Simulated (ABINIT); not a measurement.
# FeB2 (P6/mmm) in ABINIT: band structure with PBEsol

Aim: the band structure of FeB2 with PBEsol.

Everything below comes from runs of ABINIT 10.8.3 (patched build). Logs are shortened: lines on timing, memory, paths and dates and some standing lists are left out, and cuts for length are marked. The log counts tension as positive stress, the text compression.

### 1 Starting point

Symmetry: P6/mmm, No. 191, hexagonal system. Conventional cell: a = 3.045 Å, b = 3.045 Å, c = 3.035 Å, α = 90.00°, β = 90.00°, γ = 120.00°. Fe (site symmetry 6/mmm) has 12 B at 2.32 Å as nearest neighbours. Around B (site symmetry -6m2) lie 3 B at 1.76 Å.

### 2 Band structure, PBEsol, collinear spin, ferromagnetic start

File run.abi:

```
ndtset 2

pp_dirpath "./"
pseudos "Fe.GGA_PBE-JTH.xml, B.GGA_PBE-JTH.xml"

acell 3*1.0 Angstrom
rprim
     3.0450000000     0.0000000000     0.0000000000
    -1.5225000000     2.6370473545     0.0000000000
     0.0000000000     0.0000000000     3.0350000000
ntypat 2
znucl 26 5
natom 3
typat 1 2 2
xred
     0.0000000000     0.0000000000     0.0000000000
     0.6666666667     0.3333333333     0.5000000000
     0.3333333333     0.6666666667     0.5000000000

ecut 26.0
pawecutdg 48.0
pawxcdev 0

ixc -116133

occopt 3
tsmear 0.00183747

nsppol 2
spinat
     0.0000000000     0.0000000000     3.0000000000
     0.0000000000     0.0000000000     0.0000000000
     0.0000000000     0.0000000000     0.0000000000

nstep 100

iomode 3
prtwf 0
prteig 0
prtebands 0
enunit 1
prtden1 1
prtvha1 1
prtvclmb1 1
prtpot1 1

kptopt1 1
ngkpt1 10 10 9
nshiftk1 1
shiftk1 0.0 0.0 0.0
nband1 16
tolvrs1 1.0e-9

iscf2 -2
getden2 1
nband2 22
nbdbuf2 4
tolwfr2 1.0e-11
kptopt2 -7
ndivsm2 6
prteig2 1
prtvol2 -3
kptbounds2
     0.0000000000     0.0000000000     0.0000000000
     0.5000000000     0.0000000000     0.0000000000
     0.3333333333     0.3333333333     0.0000000000
     0.0000000000     0.0000000000     0.0000000000
     0.0000000000     0.0000000000     0.5000000000
     0.5000000000     0.0000000000     0.5000000000
     0.3333333333     0.3333333333     0.5000000000
     0.0000000000     0.0000000000     0.5000000000
```

Potentials or basis: JTH PAW PBE v2.0.

Started as:

```
> abinit run.abi > log 2>&1
```

run.abo:

```text
.Version 10.8.3 of ABINIT
 DATASET    1 : space group P6/m m m (#191); Bravais hP (primitive hexag.)
================================================================================
 Values of the parameters that define the memory need for DATASET  1.
     intxc =       0    ionmov =       0      iscf =      17    lmnmax =      18
     lnmax =       6     mgfft =      30  mpssoang =       3    mqgrid =    3001
     natom =       3  nloc_mem =       2    nspden =       2   nspinor =       1
    nsppol =       2      nsym =      24    n1xccc =       1    ntypat =       2
    occopt =       3   xclevel =       2
       mpw =        1059          nfft =       27000          nkpt =          70
 PAW method is used; the additional fine FFT grid is defined by:
   mgfftf=        36    nfftf =     46656
================================================================================
================================================================================

 DATASET    2 : space group P6/m m m (#191); Bravais hP (primitive hexag.)
================================================================================
 Values of the parameters that define the memory need for DATASET  2.
     intxc =       0    ionmov =       0      iscf =      -2    lmnmax =      18
     lnmax =       6     mgfft =      30  mpssoang =       3    mqgrid =    3001
     natom =       3  nloc_mem =       2    nspden =       2   nspinor =       1
    nsppol =       2      nsym =      24    n1xccc =       1    ntypat =       2
    occopt =       3   xclevel =       2
       mpw =        1069          nfft =       27000          nkpt =          66
 PAW method is used; the additional fine FFT grid is defined by:
   mgfftf=        36    nfftf =     46656
================================================================================
================================================================================

--------------------------------------------------------------------------------
------------- Echo of variables that govern the present computation ------------
--------------------------------------------------------------------------------
 -outvars: echo values of preprocessed input variables --------
            acell      1.8897261259E+00  1.8897261259E+00  1.8897261259E+00 Bohr
              amu      5.58470000E+01  1.08110000E+01
             ecut      2.60000000E+01 Hartree
           enunit           1
           getden1          0
           getden2          1
             iscf1         17
             iscf2         -2
              ixc     -116133
           jdtset        1    2
           kptopt1          1
           kptopt2         -7
         kptrlatt       10    0    0      0   10    0      0    0    9
          kptrlen1     5.16178691E+01
          kptrlen2     3.00000000E+01
            natom           3
            nband1         16
            nband2         22
           nbdbuf1          0
           nbdbuf2          4
           ndtset           2
           ndivsm1          0
           ndivsm2          6
            ngfft          30      30      30
          ngfftdg          36      36      36
             nkpt1         70
             nkpt2         66
           nspden           2
           nsppol           2
            nstep         100
             nsym          24
           ntypat           2
           occopt           3
        pawecutdg      4.80000000E+01 Hartree
[... 1399 lines left out ...]
...

 Integrated electronic and magnetization densities in atomic spheres:
 ------------------------------------------------------------------------------------------------------------
 Radius=ratsph(iatom), smearing ratsm=  0.0000. Diff(up-dn)=approximate z local magnetic moment.
    Atom    Radius    up_density   dn_density  Total(up+dn)  Diff(up-dn)
    1 Fe   2.11532     8.226633     6.187059     14.413692     2.039575
    2  B   1.70617     0.954345     0.897061      1.851405     0.057284
    3  B   1.70617     0.954345     0.897061      1.851405     0.057284
 ------------------------------------------------------------------------------------------------------------
  Sum:                10.135323     7.981180     18.116503     2.154143
 Total magnetization (from the atomic spheres):                2.154143
 Total magnetization (exact up - dn):                          2.169140

================================================================================

 ----iterations are completed or convergence reached----

 Mean square residual over all n,k,spin=   52.011E-13; max=  99.976E-13
 reduced coordinates (array xred) for    3 atoms
       0.000000000000      0.000000000000      0.000000000000
       0.666666666667      0.333333333333      0.500000000000
       0.333333333333      0.666666666667      0.500000000000

 cartesian coordinates (angstrom) at end:
    1      0.00000000000000     0.00000000000000     0.00000000000000
    2      1.52250000000000     0.87901578483333     1.51750000000000
    3     -0.00000000000000     1.75803156966667     1.51750000000000
 length scales=  1.889726125908  1.889726125908  1.889726125908 bohr
              =  1.000000000000  1.000000000000  1.000000000000 angstroms
 Eigenvalues (   eV  ) for nkpt=  66  k points, SPIN UP:
 kpt#   1, nband= 22, wtk=  1.00000, kpt=  0.0000  0.0000  0.0000 (reduced coord)
 -78.94934  -45.29762  -45.04190  -45.04190   -5.02903    5.16848    5.17905    5.17905
   7.18042    7.22487    7.22487   10.51914   10.51914   14.10917   14.10917   16.24423
  16.30782   19.44596   24.14771   30.57624   30.57637   32.66872
 kpt#   2, nband= 22, wtk=  1.00000, kpt=  0.0500  0.0000  0.0000 (reduced coord)
 -78.94925  -45.29748  -45.04299  -45.04218   -4.98358    5.09789    5.18009    5.18832
   6.78130    7.21981    7.67689   10.29650   10.33013   14.25284   14.39257   16.32042
  16.36486   19.30004   24.28783   30.53794   30.71044   31.67182
 kpt#   3, nband= 22, wtk=  1.00000, kpt=  0.1000  0.0000  0.0000 (reduced coord)
 -78.94897  -45.29708  -45.04613  -45.04298   -4.84763    4.85542    5.21052    5.21483
   6.41498    7.20516    8.20050    9.77641    9.89027   14.52544   15.11495   16.35675
  16.74335   18.89700   24.69210   30.43948   30.57081   30.72601
 kpt#   4, nband= 22, wtk=  1.00000, kpt=  0.1500  0.0000  0.0000 (reduced coord)
 -78.94854  -45.29645  -45.05102  -45.04422   -4.62242    4.45293    5.25014    5.25469
   6.10254    7.18242    8.77021    9.18712    9.37881   14.73599   16.09499   16.41339
  17.35525   18.31564   25.30615   29.29322   29.82098   29.85210
 kpt#   5, nband= 22, wtk=  1.00000, kpt=  0.2000  0.0000  0.0000 (reduced coord)
[... 232 lines left out ...]
 -78.94642  -45.33010  -45.04718  -45.04121   -2.54661    0.92864    5.34841    5.46562
   6.27460    6.75213    7.38303    8.82967    9.30331   15.42273   16.92800   18.18639
  20.25393   21.20445   23.23959   24.42826   25.51925   28.65580
 kpt#  64, nband= 22, wtk=  1.00000, kpt=  0.0556  0.0556  0.5000 (reduced coord)
 -78.94682  -45.33077  -45.04280  -45.03997   -2.68888    0.67915    5.78774    5.82287
   6.43056    6.65051    7.36549    8.77404    9.02939   15.72642   17.23715   17.93601
  19.73021   22.65179   23.58657   23.72006   25.44935   27.86805
 kpt#  65, nband= 22, wtk=  1.00000, kpt=  0.0278  0.0278  0.5000 (reduced coord)
 -78.94708  -45.33121  -45.03996  -45.03922   -2.77448    0.52742    6.08424    6.08815
   6.53173    6.58795    7.35401    8.73395    8.80739   15.88701   17.51281   17.71581
  19.45720   22.98199   24.08367   24.49736   25.40600   26.84263
 kpt#  66, nband= 22, wtk=  1.00000, kpt=  0.0000  0.0000  0.5000 (reduced coord)
 -78.94716  -45.33135  -45.03897  -45.03897   -2.80305    0.47651    6.18994    6.18994
   6.56682    6.56682    7.35001    8.71890    8.71890   15.93555   17.62702   17.62702
  19.37601   22.75699   25.24825   25.28457   25.28457   25.91927
 Eigenvalues (   eV  ) for nkpt=  66  k points, SPIN DOWN:
 kpt#   1, nband= 22, wtk=  1.00000, kpt=  0.0000  0.0000  0.0000 (reduced coord)
 -76.60970  -42.97668  -42.78084  -42.78084   -4.86092    6.23583    6.23583    6.92489
   7.22782    9.01470    9.01470   11.72668   11.72668   14.33047   14.33047   16.20551
  17.12218   19.36331   24.84719   30.62149   30.62152   33.08923
 kpt#   2, nband= 22, wtk=  1.00000, kpt=  0.0500  0.0000  0.0000 (reduced coord)
 -76.60959  -42.97652  -42.78208  -42.78115   -4.81525    6.11753    6.22842    6.93273
   7.16261    9.00835    9.13201   11.50297   11.52261   14.52340   14.64812   16.33427
  17.13309   19.21953   24.97336   30.59496   30.76872   32.18482
 kpt#   3, nband= 22, wtk=  1.00000, kpt=  0.1000  0.0000  0.0000 (reduced coord)
 -76.60928  -42.97604  -42.78567  -42.78206   -4.67863    5.76829    6.20477    6.95682
   7.00844    8.98997    9.44050   11.02922   11.09685   14.87900   15.41396   16.74035
  17.16293   18.82379   25.33909   30.56069   30.92673   31.06295
 kpt#   4, nband= 22, wtk=  1.00000, kpt=  0.1500  0.0000  0.0000 (reduced coord)
 -76.60881  -42.97531  -42.79125  -42.78346   -4.45227    5.21553    6.16153    6.82988
   6.98711    8.96147    9.86951   10.55058   10.66026   15.16206   16.41405   17.19555
  17.40451   18.25749   25.89700   29.79049   30.30715   30.33255
 kpt#   5, nband= 22, wtk=  1.00000, kpt=  0.2000  0.0000  0.0000 (reduced coord)
[... 233 lines left out ...]
   7.94825    8.63338    9.70295    9.73288   10.12115   15.63909   17.45629   18.65193
  20.35790   21.73593   23.67552   24.72001   25.88457   29.15062
 kpt#  64, nband= 22, wtk=  1.00000, kpt=  0.0556  0.0556  0.5000 (reduced coord)
 -76.60691  -43.01445  -42.78180  -42.77856   -2.50817    0.84693    6.89686    6.95406
   8.19548    8.51390    9.41183    9.63452    9.70677   15.77260   17.81218   18.48853
  19.78548   23.18443   23.86524   24.21304   25.83053   28.40026
 kpt#  65, nband= 22, wtk=  1.00000, kpt=  0.0278  0.0278  0.5000 (reduced coord)
 -76.60720  -43.01496  -42.77856  -42.77772   -2.59653    0.69607    7.42352    7.42857
   8.35820    8.44012    9.11298    9.18149    9.69000   15.81910   18.12058   18.32157
  19.48787   23.24778   24.60796   25.02832   25.80201   27.36154
 kpt#  66, nband= 22, wtk=  1.00000, kpt=  0.0000  0.0000  0.5000 (reduced coord)
 -76.60729  -43.01514  -42.77744  -42.77744   -2.62600    0.64548    7.66245    7.66245
   8.41518    8.41518    8.95393    8.95393    9.68422   15.82779   18.24775   18.24775
  19.40253   23.01630   25.62051   25.84175   25.84320   26.43912

== END DATASET(S) ==============================================================
================================================================================

 -outvars: echo values of variables after computation  --------
            acell      1.8897261259E+00  1.8897261259E+00  1.8897261259E+00 Bohr
           etotal1    -1.3007033096E+02
            fcart1    -0.0000000000E+00 -0.0000000000E+00 -0.0000000000E+00
                       1.1698575437E-29  2.0262527032E-29 -0.0000000000E+00
                      -1.1698575437E-29 -2.0262527032E-29 -0.0000000000E+00
            rprim      3.0450000000E+00  0.0000000000E+00  0.0000000000E+00
                      -1.5225000000E+00  2.6370473545E+00  0.0000000000E+00
                       0.0000000000E+00  0.0000000000E+00  3.0350000000E+00
           strten1     6.6118972782E-04  6.6118972840E-04  6.1154503965E-04
                       0.0000000000E+00  0.0000000000E+00  0.0000000000E+00
           xangst      0.0000000000E+00  0.0000000000E+00  0.0000000000E+00
                       1.5225000000E+00  8.7901578483E-01  1.5175000000E+00
                      -2.7369139962E-18  1.7580315697E+00  1.5175000000E+00
             xred      0.0000000000E+00  0.0000000000E+00  0.0000000000E+00
                       6.6666666667E-01  3.3333333333E-01  5.0000000000E-01
                       3.3333333333E-01  6.6666666667E-01  5.0000000000E-01
 Calculation completed.
```

Wall time 3.7 min (1 thread of Arm Neoverse V2, shared host); peak memory 0.19 GiB.

Results:

| Quantity | Value |
| --- | --- |
| Free energy | -3539.3940 eV |
| Pressure | -19.0 GPa |
| Band gap on the k mesh | none (metal or under the smearing width) |
| Net moment | 2.17 μB per cell |
| Site moments | Fe +2.04; B +0.06 μB |

Levels at the corners of the path, in eV from the Fermi level:
Spin up:
```tsv
point	band 9	band 10	band 11	band 12	band 13	band 14	band 15	band 16
Γ	-2.34	-2.29	-2.29	1.00	1.00	4.59	4.59	6.73
M	-4.08	-2.50	-1.96	-1.61	3.66	4.16	5.53	7.49
K	-3.59	-2.31	-2.12	-2.12	4.58	4.58	8.57	8.57
Γ	-2.34	-2.29	-2.29	1.00	1.00	4.59	4.59	6.73
A	-2.95	-2.95	-2.17	-0.80	-0.80	6.42	8.11	8.11
L	-4.75	-2.09	-1.87	-0.03	0.79	1.19	4.92	8.93
H	-4.78	-2.15	-0.13	-0.13	0.01	0.01	3.51	11.15
A	-2.95	-2.95	-2.17	-0.80	-0.80	6.42	8.11	8.11
```
Spin down:
```
point  band 7  band 8  band 9  band 10  band 11  band 12  band 13  band 14
    Γ   -3.28   -2.59   -2.29    -0.50    -0.50     2.21     2.21     4.81
    M   -3.86   -3.26   -2.87    -0.76     0.11     0.57     3.68     4.99
    K   -8.08   -2.31   -2.31    -0.27    -0.27    -0.17     5.14     5.14
    Γ   -3.28   -2.59   -2.29    -0.50    -0.50     2.21     2.21     4.81
    A   -1.86   -1.86   -1.10    -1.10    -0.56    -0.56     0.17     6.31
    L   -4.99   -4.70   -4.43     0.24     0.38     1.69     2.17     2.53
    H   -6.49   -4.20   -4.20     0.32     1.53     1.53     1.58     1.58
    A   -1.86   -1.86   -1.10    -1.10    -0.56    -0.56     0.17     6.31
```

Caveat: the PAW data sets were made with another functional, which shifts forces and pressure a little; a cell with one magnetic atom can't hold antiferromagnetic order, which such compounds often take; the atomic spheres overlap.
